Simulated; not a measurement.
# GaH− (doublet): HSE06, B2PLYP over a scan of the distance Ga1–H2, aug-cc-pVDZ

How well do these functionals follow the top wave-function level for GaH− (doublet) over a scan of the distance Ga1–H2?

Method: aug-cc-pVDZ, all electrons in the functionals, frozen cores in the correlation of double hybrids and RPA; program: unnamed code, Gaussian basis.

Plan: HSE06, B2PLYP, at 1.355 Å; 1.532 Å; 1.724 Å; 1.854 Å; 2.084 Å; 2.376 Å; 2.747 Å; 3.221 Å; 3.738 Å; 4.705 Å; 5.890 Å.

13 further runs of the same task are left out: 11 that didn't finish, 2 set aside as unsound or not needed.

### 1 What is computed

The geometry derives from a PBE0/def2-TZVPD stationary point (not a proven minimum). One bond is set to the value named and the two fragments are kept rigid. No spin-orbit coupling is included. The filled d shell of Ga may be among the frozen orbitals whatever the setting's name suggests; the logs give the count.

2 atoms, charge -1, spin multiplicity 2.

Atoms are counted from 1 here; the program's logs count them from 0.

Bond lengths: Ga1–H2 1.724 Å.

Coordinates:

| atom | x (Å) | y (Å) | z (Å) |
| --- | --- | --- | --- |
| Ga1 | 0.0000 | 0.0000 | 0.0000 |
| H2 | 0.0000 | 0.0000 | 1.7244 |

No dispersion term is added. HSE06 is the plane-wave form.

The geometry shown and the zero of energy belong to the point 1.724 Å. The yardstick, FCI, and other wave-function levels (R restricted, U unrestricted, valence and pair active spaces) come from earlier runs.

### 2 HSE06, 1.355 Å

in.yaml

```yaml
crystal:
  periodic: [false, false, false]
  atoms:
    - {symbol: Ga, position_ang: [0.000000, 0.000000, 0.000000]}
    - {symbol: H, position_ang: [0.000000, 0.000000, 1.355000]}
basis:
  gaussian: {orbitals: aug-cc-pVDZ}
total_charge: -1
magnetization: {spin_polarized: true, initial_magnetization: 1}
hamiltonian: {xc: {name: HSE06}}
```

On the command line:

```sh
> dft run in.yaml --threads 1 --pin off --events-out ev --progress --plain --max-ram 2393MiB
```

Log:

```text
Functional definition: HSE06
  name "HSE06"
  cite "Heyd, Scuseria & Ernzerhof, J. Chem. Phys. 118, 8207 (2003) doi:10.1063/1.1564060"
  cite "Krukau, Vydrov, Izmaylov & Scuseria, J. Chem. Phys. 125, 224106 (2006) doi:10.1063/1.2404663"
  cite "Heyd & Scuseria, J. Chem. Phys. 120, 7274 (2004) doi:10.1063/1.1668634"
  cite "Ernzerhof & Perdew, J. Chem. Phys. 109, 3313 (1998) doi:10.1063/1.476928"
  cite "Perdew, Burke & Ernzerhof, Phys. Rev. Lett. 77, 3865 (1996) doi:10.1103/PhysRevLett.77.3865"
  parent pbe
  parameter a = 0.25
  parameter omega = 0.11/bohr
  # The whole range is PBE's own exchange, as in plane waves. The composition of these papers is wPBEh.
  exchange = pbe_x - a*pbe_x_sr(omega) + a*exact_x_sr(omega)
  correlation = pbe_c
493 factors; integrals over basis functions are off by at most 6.9e-4 eV
65 factors; integrals over basis functions are off by at most 7.3e-5 eV
mean field evaluation 1: about -52384.0313 eV, gradient 1.0e1 eV
mean field evaluation 2: about -52384.0870 eV, gradient 9.1e0 eV
mean field evaluation 4: about -52384.7233 eV, gradient 7.1e-1 eV
mean field evaluation 8: about -52384.7362 eV, gradient 4.3e-2 eV
mean field evaluation 16: about -52384.7363 eV, gradient 5.7e-5 eV
mean field evaluation 32: about -52384.7363 eV, gradient 1.6e-5 eV
mean field evaluation 64: about -52384.6060 eV, gradient 1.1e0 eV
mean field -52384.73627158 eV, -1925.1035503308 hartree, gradient 5.0e-6 eV, S^2 0.753198; 8 other end points of the search recorded, 0 dependent functions left out
reference -52384.73630830 eV, -1925.1035516805 hartree; 17, 16 occupied and 28, 29 virtual orbitals, 493 factors
Total energy: -52384.73630830 eV, -1925.1035516805 hartree
```

Wall time 5 s (1 thread of Arm Neoverse V2, shared host).

From the report: ⟨S²⟩ of the determinant 0.753 (pure doublet: 0.75).

### 3 HSE06, 1.532 Å

Changes to in.yaml since step 2:

```diff
@@ -4,3 +4,3 @@
     - {symbol: Ga, position_ang: [0.000000, 0.000000, 0.000000]}
-    - {symbol: H, position_ang: [0.000000, 0.000000, 1.355000]}
+    - {symbol: H, position_ang: [0.000000, 0.000000, 1.532000]}
 basis:
```

Same command.

Log (excerpt; [...] marks lines left out):

```text
Functional definition: HSE06
  name "HSE06"
  cite "Heyd, Scuseria & Ernzerhof, J. Chem. Phys. 118, 8207 (2003) doi:10.1063/1.1564060"
  cite "Krukau, Vydrov, Izmaylov & Scuseria, J. Chem. Phys. 125, 224106 (2006) doi:10.1063/1.2404663"
  cite "Heyd & Scuseria, J. Chem. Phys. 120, 7274 (2004) doi:10.1063/1.1668634"
  cite "Ernzerhof & Perdew, J. Chem. Phys. 109, 3313 (1998) doi:10.1063/1.476928"
  cite "Perdew, Burke & Ernzerhof, Phys. Rev. Lett. 77, 3865 (1996) doi:10.1103/PhysRevLett.77.3865"
  parent pbe
[...]
  # The whole range is PBE's own exchange, as in plane waves. The composition of these papers is wPBEh.
[...]
493 factors; integrals over basis functions are off by at most 6.9e-4 eV
66 factors; integrals over basis functions are off by at most 4.4e-5 eV
[...]
mean field -52385.42389729 eV, -1925.1288201099 hartree, gradient 2.8e-5 eV, S^2 0.752998; 6 other end points of the search recorded, 0 dependent functions left out
reference -52385.42393430 eV, -1925.1288214700 hartree; 17, 16 occupied and 28, 29 virtual orbitals, 493 factors
Total energy: -52385.42393430 eV, -1925.1288214700 hartree
```

Run time: 4 s. Hardware: 1 thread of Arm Neoverse V2, shared host.

From the report: ⟨S²⟩ of the determinant 0.753 (pure doublet: 0.75).

### 4 HSE06, 1.724 Å

Changes to in.yaml since step 3:

```diff
@@ -4,3 +4,3 @@
     - {symbol: Ga, position_ang: [0.000000, 0.000000, 0.000000]}
-    - {symbol: H, position_ang: [0.000000, 0.000000, 1.532000]}
+    - {symbol: H, position_ang: [0.000000, 0.000000, 1.724400]}
 basis:
```

Same command.

Log (excerpt; [...] marks lines left out):

```text
Functional definition: HSE06
  name "HSE06"
  cite "Heyd, Scuseria & Ernzerhof, J. Chem. Phys. 118, 8207 (2003) doi:10.1063/1.1564060"
  cite "Krukau, Vydrov, Izmaylov & Scuseria, J. Chem. Phys. 125, 224106 (2006) doi:10.1063/1.2404663"
  cite "Heyd & Scuseria, J. Chem. Phys. 120, 7274 (2004) doi:10.1063/1.1668634"
  cite "Ernzerhof & Perdew, J. Chem. Phys. 109, 3313 (1998) doi:10.1063/1.476928"
  cite "Perdew, Burke & Ernzerhof, Phys. Rev. Lett. 77, 3865 (1996) doi:10.1103/PhysRevLett.77.3865"
  parent pbe
[...]
  # The whole range is PBE's own exchange, as in plane waves. The composition of these papers is wPBEh.
[...]
493 factors; integrals over basis functions are off by at most 5.5e-4 eV
66 factors; integrals over basis functions are off by at most 4.7e-5 eV
[...]
mean field -52385.59022212 eV, -1925.1349324344 hartree, gradient 4.0e-5 eV, S^2 0.752935; 6 other end points of the search recorded, 0 dependent functions left out
reference -52385.59026020 eV, -1925.1349338339 hartree; 17, 16 occupied and 28, 29 virtual orbitals, 493 factors
Total energy: -52385.59026020 eV, -1925.1349338339 hartree
```

Run time: 4.6 s. Hardware: 1 thread of Arm Neoverse V2, shared host.

From the report: ⟨S²⟩ of the determinant 0.753 (pure doublet: 0.75).

### 5 HSE06, 1.854 Å

Changes to in.yaml since step 4:

```diff
@@ -4,3 +4,3 @@
     - {symbol: Ga, position_ang: [0.000000, 0.000000, 0.000000]}
-    - {symbol: H, position_ang: [0.000000, 0.000000, 1.724400]}
+    - {symbol: H, position_ang: [0.000000, 0.000000, 1.854000]}
 basis:
```

The command is unchanged.

Log (excerpt; [...] marks lines left out):

```text
Functional definition: HSE06
  name "HSE06"
  cite "Heyd, Scuseria & Ernzerhof, J. Chem. Phys. 118, 8207 (2003) doi:10.1063/1.1564060"
  cite "Krukau, Vydrov, Izmaylov & Scuseria, J. Chem. Phys. 125, 224106 (2006) doi:10.1063/1.2404663"
  cite "Heyd & Scuseria, J. Chem. Phys. 120, 7274 (2004) doi:10.1063/1.1668634"
  cite "Ernzerhof & Perdew, J. Chem. Phys. 109, 3313 (1998) doi:10.1063/1.476928"
  cite "Perdew, Burke & Ernzerhof, Phys. Rev. Lett. 77, 3865 (1996) doi:10.1103/PhysRevLett.77.3865"
  parent pbe
[...]
  # The whole range is PBE's own exchange, as in plane waves. The composition of these papers is wPBEh.
[...]
493 factors; integrals over basis functions are off by at most 4.3e-4 eV
66 factors; integrals over basis functions are off by at most 5.0e-5 eV
[...]
mean field -52385.53580448 eV, -1925.1329326230 hartree, gradient 4.4e-5 eV, S^2 0.752992; 6 other end points of the search recorded, 0 dependent functions left out
reference -52385.53584350 eV, -1925.1329340573 hartree; 17, 16 occupied and 28, 29 virtual orbitals, 493 factors
Total energy: -52385.53584350 eV, -1925.1329340573 hartree
```

Wall time 4.6 s (1 thread of Arm Neoverse V2, shared host).

From the report: ⟨S²⟩ of the determinant 0.753 (pure doublet: 0.75).

From 1.724 Å: +5.3 kJ/mol.

### 6 HSE06, 2.084 Å

Changes to in.yaml since step 5:

```diff
@@ -4,3 +4,3 @@
     - {symbol: Ga, position_ang: [0.000000, 0.000000, 0.000000]}
-    - {symbol: H, position_ang: [0.000000, 0.000000, 1.854000]}
+    - {symbol: H, position_ang: [0.000000, 0.000000, 2.084000]}
 basis:
```

Same command.

Log (excerpt; [...] marks lines left out):

```text
Functional definition: HSE06
  name "HSE06"
  cite "Heyd, Scuseria & Ernzerhof, J. Chem. Phys. 118, 8207 (2003) doi:10.1063/1.1564060"
  cite "Krukau, Vydrov, Izmaylov & Scuseria, J. Chem. Phys. 125, 224106 (2006) doi:10.1063/1.2404663"
  cite "Heyd & Scuseria, J. Chem. Phys. 120, 7274 (2004) doi:10.1063/1.1668634"
  cite "Ernzerhof & Perdew, J. Chem. Phys. 109, 3313 (1998) doi:10.1063/1.476928"
  cite "Perdew, Burke & Ernzerhof, Phys. Rev. Lett. 77, 3865 (1996) doi:10.1103/PhysRevLett.77.3865"
  parent pbe
[...]
  # The whole range is PBE's own exchange, as in plane waves. The composition of these papers is wPBEh.
[...]
493 factors; integrals over basis functions are off by at most 5.7e-4 eV
66 factors; integrals over basis functions are off by at most 5.5e-5 eV
[...]
mean field -52385.29852737 eV, -1925.1242128503 hartree, gradient 1.7e-5 eV, S^2 0.753349; 7 other end points of the search recorded, 0 dependent functions left out
reference -52385.29856746 eV, -1925.1242143234 hartree; 17, 16 occupied and 28, 29 virtual orbitals, 493 factors
Total energy: -52385.29856746 eV, -1925.1242143234 hartree
```

It took 4.8 s on 1 thread of Arm Neoverse V2, shared host.

From the report: ⟨S²⟩ of the determinant 0.753 (pure doublet: 0.75).

From 1.724 Å: +28.1 kJ/mol.

### 7 HSE06, 2.376 Å

Changes to in.yaml since step 6:

```diff
@@ -4,3 +4,3 @@
     - {symbol: Ga, position_ang: [0.000000, 0.000000, 0.000000]}
-    - {symbol: H, position_ang: [0.000000, 0.000000, 2.084000]}
+    - {symbol: H, position_ang: [0.000000, 0.000000, 2.376000]}
 basis:
```

Same command.

Log (excerpt; [...] marks lines left out):

```text
Functional definition: HSE06
  name "HSE06"
  cite "Heyd, Scuseria & Ernzerhof, J. Chem. Phys. 118, 8207 (2003) doi:10.1063/1.1564060"
  cite "Krukau, Vydrov, Izmaylov & Scuseria, J. Chem. Phys. 125, 224106 (2006) doi:10.1063/1.2404663"
  cite "Heyd & Scuseria, J. Chem. Phys. 120, 7274 (2004) doi:10.1063/1.1668634"
  cite "Ernzerhof & Perdew, J. Chem. Phys. 109, 3313 (1998) doi:10.1063/1.476928"
  cite "Perdew, Burke & Ernzerhof, Phys. Rev. Lett. 77, 3865 (1996) doi:10.1103/PhysRevLett.77.3865"
  parent pbe
[...]
  # The whole range is PBE's own exchange, as in plane waves. The composition of these papers is wPBEh.
[...]
493 factors; integrals over basis functions are off by at most 5.4e-4 eV
66 factors; integrals over basis functions are off by at most 5.9e-5 eV
[...]
mean field -52384.92630952 eV, -1925.1105340966 hartree, gradient 2.5e-5 eV, S^2 0.754612; 5 other end points of the search recorded, 0 dependent functions left out
reference -52384.92635084 eV, -1925.1105356151 hartree; 17, 16 occupied and 28, 29 virtual orbitals, 493 factors
Total energy: -52384.92635084 eV, -1925.1105356151 hartree
```

Wall time 3.5 s (1 thread of Arm Neoverse V2, shared host).

From the report: ⟨S²⟩ of the determinant 0.755 (pure doublet: 0.75).

From 1.724 Å: +64.1 kJ/mol.

### 8 HSE06, 2.747 Å

Changes to in.yaml since step 7:

```diff
@@ -4,3 +4,3 @@
     - {symbol: Ga, position_ang: [0.000000, 0.000000, 0.000000]}
-    - {symbol: H, position_ang: [0.000000, 0.000000, 2.376000]}
+    - {symbol: H, position_ang: [0.000000, 0.000000, 2.747000]}
 basis:
```

Launched as before.

Log (excerpt; [...] marks lines left out):

```text
Functional definition: HSE06
  name "HSE06"
  cite "Heyd, Scuseria & Ernzerhof, J. Chem. Phys. 118, 8207 (2003) doi:10.1063/1.1564060"
  cite "Krukau, Vydrov, Izmaylov & Scuseria, J. Chem. Phys. 125, 224106 (2006) doi:10.1063/1.2404663"
  cite "Heyd & Scuseria, J. Chem. Phys. 120, 7274 (2004) doi:10.1063/1.1668634"
  cite "Ernzerhof & Perdew, J. Chem. Phys. 109, 3313 (1998) doi:10.1063/1.476928"
  cite "Perdew, Burke & Ernzerhof, Phys. Rev. Lett. 77, 3865 (1996) doi:10.1103/PhysRevLett.77.3865"
  parent pbe
[...]
  # The whole range is PBE's own exchange, as in plane waves. The composition of these papers is wPBEh.
[...]
493 factors; integrals over basis functions are off by at most 6.9e-4 eV
66 factors; integrals over basis functions are off by at most 6.2e-5 eV
[...]
mean field -52384.49821220 eV, -1925.0948018103 hartree, gradient 3.4e-5 eV, S^2 0.759690; 8 other end points of the search recorded, 0 dependent functions left out
reference -52384.49825562 eV, -1925.0948034057 hartree; 17, 16 occupied and 28, 29 virtual orbitals, 493 factors
Total energy: -52384.49825562 eV, -1925.0948034057 hartree
```

Run time: 3.7 s. Hardware: 1 thread of Arm Neoverse V2, shared host.

From the report: ⟨S²⟩ of the determinant 0.760 (pure doublet: 0.75).

From 1.724 Å: +105.4 kJ/mol.

### 9 HSE06, 3.221 Å

Changes to in.yaml since step 8:

```diff
@@ -4,3 +4,3 @@
     - {symbol: Ga, position_ang: [0.000000, 0.000000, 0.000000]}
-    - {symbol: H, position_ang: [0.000000, 0.000000, 2.747000]}
+    - {symbol: H, position_ang: [0.000000, 0.000000, 3.221000]}
 basis:
```

Launched as before.

Log (excerpt; [...] marks lines left out):

```text
Functional definition: HSE06
  name "HSE06"
  cite "Heyd, Scuseria & Ernzerhof, J. Chem. Phys. 118, 8207 (2003) doi:10.1063/1.1564060"
  cite "Krukau, Vydrov, Izmaylov & Scuseria, J. Chem. Phys. 125, 224106 (2006) doi:10.1063/1.2404663"
  cite "Heyd & Scuseria, J. Chem. Phys. 120, 7274 (2004) doi:10.1063/1.1668634"
  cite "Ernzerhof & Perdew, J. Chem. Phys. 109, 3313 (1998) doi:10.1063/1.476928"
  cite "Perdew, Burke & Ernzerhof, Phys. Rev. Lett. 77, 3865 (1996) doi:10.1103/PhysRevLett.77.3865"
  parent pbe
[...]
  # The whole range is PBE's own exchange, as in plane waves. The composition of these papers is wPBEh.
[...]
493 factors; integrals over basis functions are off by at most 6.0e-4 eV
66 factors; integrals over basis functions are off by at most 7.2e-5 eV
[...]
mean field -52384.09491693 eV, -1925.0799809823 hartree, gradient 3.1e-5 eV, S^2 0.795579; 15 other end points of the search recorded, 0 dependent functions left out
reference -52384.09496257 eV, -1925.0799826594 hartree; 17, 16 occupied and 28, 29 virtual orbitals, 493 factors
Total energy: -52384.09496257 eV, -1925.0799826594 hartree
```

It took 6.5 s on 1 thread of Arm Neoverse V2, shared host.

From the report: ⟨S²⟩ of the determinant 0.796 (pure doublet: 0.75).

From 1.724 Å: +144.3 kJ/mol.

### 10 HSE06, 3.738 Å

Changes to in.yaml since step 9:

```diff
@@ -4,3 +4,3 @@
     - {symbol: Ga, position_ang: [0.000000, 0.000000, 0.000000]}
-    - {symbol: H, position_ang: [0.000000, 0.000000, 3.221000]}
+    - {symbol: H, position_ang: [0.000000, 0.000000, 3.738000]}
 basis:
```

The command is unchanged.

Log (excerpt; [...] marks lines left out):

```text
Functional definition: HSE06
  name "HSE06"
  cite "Heyd, Scuseria & Ernzerhof, J. Chem. Phys. 118, 8207 (2003) doi:10.1063/1.1564060"
  cite "Krukau, Vydrov, Izmaylov & Scuseria, J. Chem. Phys. 125, 224106 (2006) doi:10.1063/1.2404663"
  cite "Heyd & Scuseria, J. Chem. Phys. 120, 7274 (2004) doi:10.1063/1.1668634"
  cite "Ernzerhof & Perdew, J. Chem. Phys. 109, 3313 (1998) doi:10.1063/1.476928"
  cite "Perdew, Burke & Ernzerhof, Phys. Rev. Lett. 77, 3865 (1996) doi:10.1103/PhysRevLett.77.3865"
  parent pbe
[...]
  # The whole range is PBE's own exchange, as in plane waves. The composition of these papers is wPBEh.
[...]
493 factors; integrals over basis functions are off by at most 4.7e-4 eV
66 factors; integrals over basis functions are off by at most 8.0e-5 eV
[...]
mean field -52383.82601113 eV, -1925.0700988765 hartree, gradient 1.5e-5 eV, S^2 0.929264; 15 other end points of the search recorded, 0 dependent functions left out
reference -52383.82605761 eV, -1925.0701005847 hartree; 17, 16 occupied and 28, 29 virtual orbitals, 493 factors
Total energy: -52383.82605761 eV, -1925.0701005847 hartree
```

Wall time 8 s (1 thread of Arm Neoverse V2, shared host).

From the report: ⟨S²⟩ of the determinant 0.929 (pure doublet: 0.75).

From 1.724 Å: +170.2 kJ/mol.

### 11 HSE06, 4.705 Å

Changes to in.yaml since step 10:

```diff
@@ -4,3 +4,3 @@
     - {symbol: Ga, position_ang: [0.000000, 0.000000, 0.000000]}
-    - {symbol: H, position_ang: [0.000000, 0.000000, 3.738000]}
+    - {symbol: H, position_ang: [0.000000, 0.000000, 4.705000]}
 basis:
```

Same command.

Log (excerpt; [...] marks lines left out):

```text
Functional definition: HSE06
  name "HSE06"
  cite "Heyd, Scuseria & Ernzerhof, J. Chem. Phys. 118, 8207 (2003) doi:10.1063/1.1564060"
  cite "Krukau, Vydrov, Izmaylov & Scuseria, J. Chem. Phys. 125, 224106 (2006) doi:10.1063/1.2404663"
  cite "Heyd & Scuseria, J. Chem. Phys. 120, 7274 (2004) doi:10.1063/1.1668634"
  cite "Ernzerhof & Perdew, J. Chem. Phys. 109, 3313 (1998) doi:10.1063/1.476928"
  cite "Perdew, Burke & Ernzerhof, Phys. Rev. Lett. 77, 3865 (1996) doi:10.1103/PhysRevLett.77.3865"
  parent pbe
[...]
  # The whole range is PBE's own exchange, as in plane waves. The composition of these papers is wPBEh.
[...]
493 factors; integrals over basis functions are off by at most 6.8e-4 eV
66 factors; integrals over basis functions are off by at most 7.4e-5 eV
[...]
mean field -52383.60904457 eV, -1925.0621255024 hartree, gradient 2.2e-6 eV, S^2 1.104784; 15 other end points of the search recorded, 0 dependent functions left out
reference -52383.60909344 eV, -1925.0621272983 hartree; 17, 16 occupied and 28, 29 virtual orbitals, 493 factors
Total energy: -52383.60909344 eV, -1925.0621272983 hartree
```

It took 14 s on 1 thread of Arm Neoverse V2, shared host.

From the report: ⟨S²⟩ of the determinant 1.105 (pure doublet: 0.75).

From 1.724 Å: +191.2 kJ/mol.

### 12 HSE06, 5.890 Å

Changes to in.yaml since step 11:

```diff
@@ -4,3 +4,3 @@
     - {symbol: Ga, position_ang: [0.000000, 0.000000, 0.000000]}
-    - {symbol: H, position_ang: [0.000000, 0.000000, 4.705000]}
+    - {symbol: H, position_ang: [0.000000, 0.000000, 5.890000]}
 basis:
```

The command is unchanged.

Log (excerpt; [...] marks lines left out):

```text
Functional definition: HSE06
  name "HSE06"
  cite "Heyd, Scuseria & Ernzerhof, J. Chem. Phys. 118, 8207 (2003) doi:10.1063/1.1564060"
  cite "Krukau, Vydrov, Izmaylov & Scuseria, J. Chem. Phys. 125, 224106 (2006) doi:10.1063/1.2404663"
  cite "Heyd & Scuseria, J. Chem. Phys. 120, 7274 (2004) doi:10.1063/1.1668634"
  cite "Ernzerhof & Perdew, J. Chem. Phys. 109, 3313 (1998) doi:10.1063/1.476928"
  cite "Perdew, Burke & Ernzerhof, Phys. Rev. Lett. 77, 3865 (1996) doi:10.1103/PhysRevLett.77.3865"
  parent pbe
[...]
  # The whole range is PBE's own exchange, as in plane waves. The composition of these papers is wPBEh.
[...]
493 factors; integrals over basis functions are off by at most 4.3e-4 eV
66 factors; integrals over basis functions are off by at most 8.4e-5 eV
[...]
mean field -52383.55156307 eV, -1925.0600130963 hartree, gradient 7.4e-6 eV, S^2 1.182580; 11 other end points of the search recorded, 0 dependent functions left out
reference -52383.55161517 eV, -1925.0600150109 hartree; 17, 16 occupied and 28, 29 virtual orbitals, 493 factors
Total energy: -52383.55161517 eV, -1925.0600150109 hartree
```

Run time: 13 s. Hardware: 1 thread of Arm Neoverse V2, shared host.

From the report: ⟨S²⟩ of the determinant 1.183 (pure doublet: 0.75).

From 1.724 Å: +196.7 kJ/mol.

### 13 B2PLYP, 1.355 Å

in.yaml

```yaml
crystal:
  periodic: [false, false, false]
  atoms:
    - {symbol: Ga, position_ang: [0.000000, 0.000000, 0.000000]}
    - {symbol: H, position_ang: [0.000000, 0.000000, 1.355000]}
basis:
  gaussian: {orbitals: aug-cc-pVDZ}
total_charge: -1
magnetization: {spin_polarized: true, initial_magnetization: 1}
hamiltonian: {xc: {name: B2PLYP}}
correlation: {electrons: outside_noble_gas}
```

The command is unchanged.

Log (excerpt; [...] marks lines left out):

```text
Functional definition: B2PLYP
  name "B2PLYP"
  cite "Grimme, J. Chem. Phys. 124, 034108 (2006) doi:10.1063/1.2148954"
  cite "Becke, Phys. Rev. A 38, 3098 (1988) doi:10.1103/PhysRevA.38.3098"
  cite "Lee, Yang & Parr, Phys. Rev. B 37, 785 (1988) doi:10.1103/PhysRevB.37.785"
[...]
493 factors; integrals over basis functions are off by at most 6.9e-4 eV
[...]
mean field -52379.68290453 eV, -1924.9178425171 hartree, gradient 6.1e-6 eV, S^2 0.754620; 7 other end points of the search recorded, 0 dependent functions left out
14 core orbitals not correlated: weight in the atoms' cores, before any rotation towards them, 0.996 or more for the frozen orbitals, at most 0.005 for the correlated occupied ones
reference -52379.68300489 eV, -1924.9178462052 hartree; 3, 2 occupied and 28, 29 virtual orbitals, 493 factors
second order -2.08233494 eV of doubles, -0.00000000 eV of singles
Total energy: -52380.24523532 eV, -1924.9385077926 hartree
```

Wall time 2 s (1 thread of Arm Neoverse V2, shared host).

From the report: ⟨S²⟩ of the determinant 0.755 (pure doublet: 0.75).

### 14 B2PLYP, 1.532 Å

Changes to in.yaml since step 13:

```diff
@@ -4,3 +4,3 @@
     - {symbol: Ga, position_ang: [0.000000, 0.000000, 0.000000]}
-    - {symbol: H, position_ang: [0.000000, 0.000000, 1.355000]}
+    - {symbol: H, position_ang: [0.000000, 0.000000, 1.532000]}
 basis:
```

Same command.

Log (excerpt; [...] marks lines left out):

```text
Functional definition: B2PLYP
  name "B2PLYP"
  cite "Grimme, J. Chem. Phys. 124, 034108 (2006) doi:10.1063/1.2148954"
  cite "Becke, Phys. Rev. A 38, 3098 (1988) doi:10.1103/PhysRevA.38.3098"
  cite "Lee, Yang & Parr, Phys. Rev. B 37, 785 (1988) doi:10.1103/PhysRevB.37.785"
[...]
493 factors; integrals over basis functions are off by at most 6.9e-4 eV
[...]
mean field -52380.37480682 eV, -1924.9432694572 hartree, gradient 7.5e-6 eV, S^2 0.754264; 7 other end points of the search recorded, 0 dependent functions left out
14 core orbitals not correlated: weight in the atoms' cores, before any rotation towards them, 0.997 or more for the frozen orbitals, at most 0.002 for the correlated occupied ones
reference -52380.37490784 eV, -1924.9432731700 hartree; 3, 2 occupied and 28, 29 virtual orbitals, 493 factors
second order -2.11296800 eV of doubles, -0.00000000 eV of singles
Total energy: -52380.94540920 eV, -1924.9642387082 hartree
```

Wall time 2 s (1 thread of Arm Neoverse V2, shared host).

From the report: ⟨S²⟩ of the determinant 0.754 (pure doublet: 0.75).

[end of part 1 of 2]
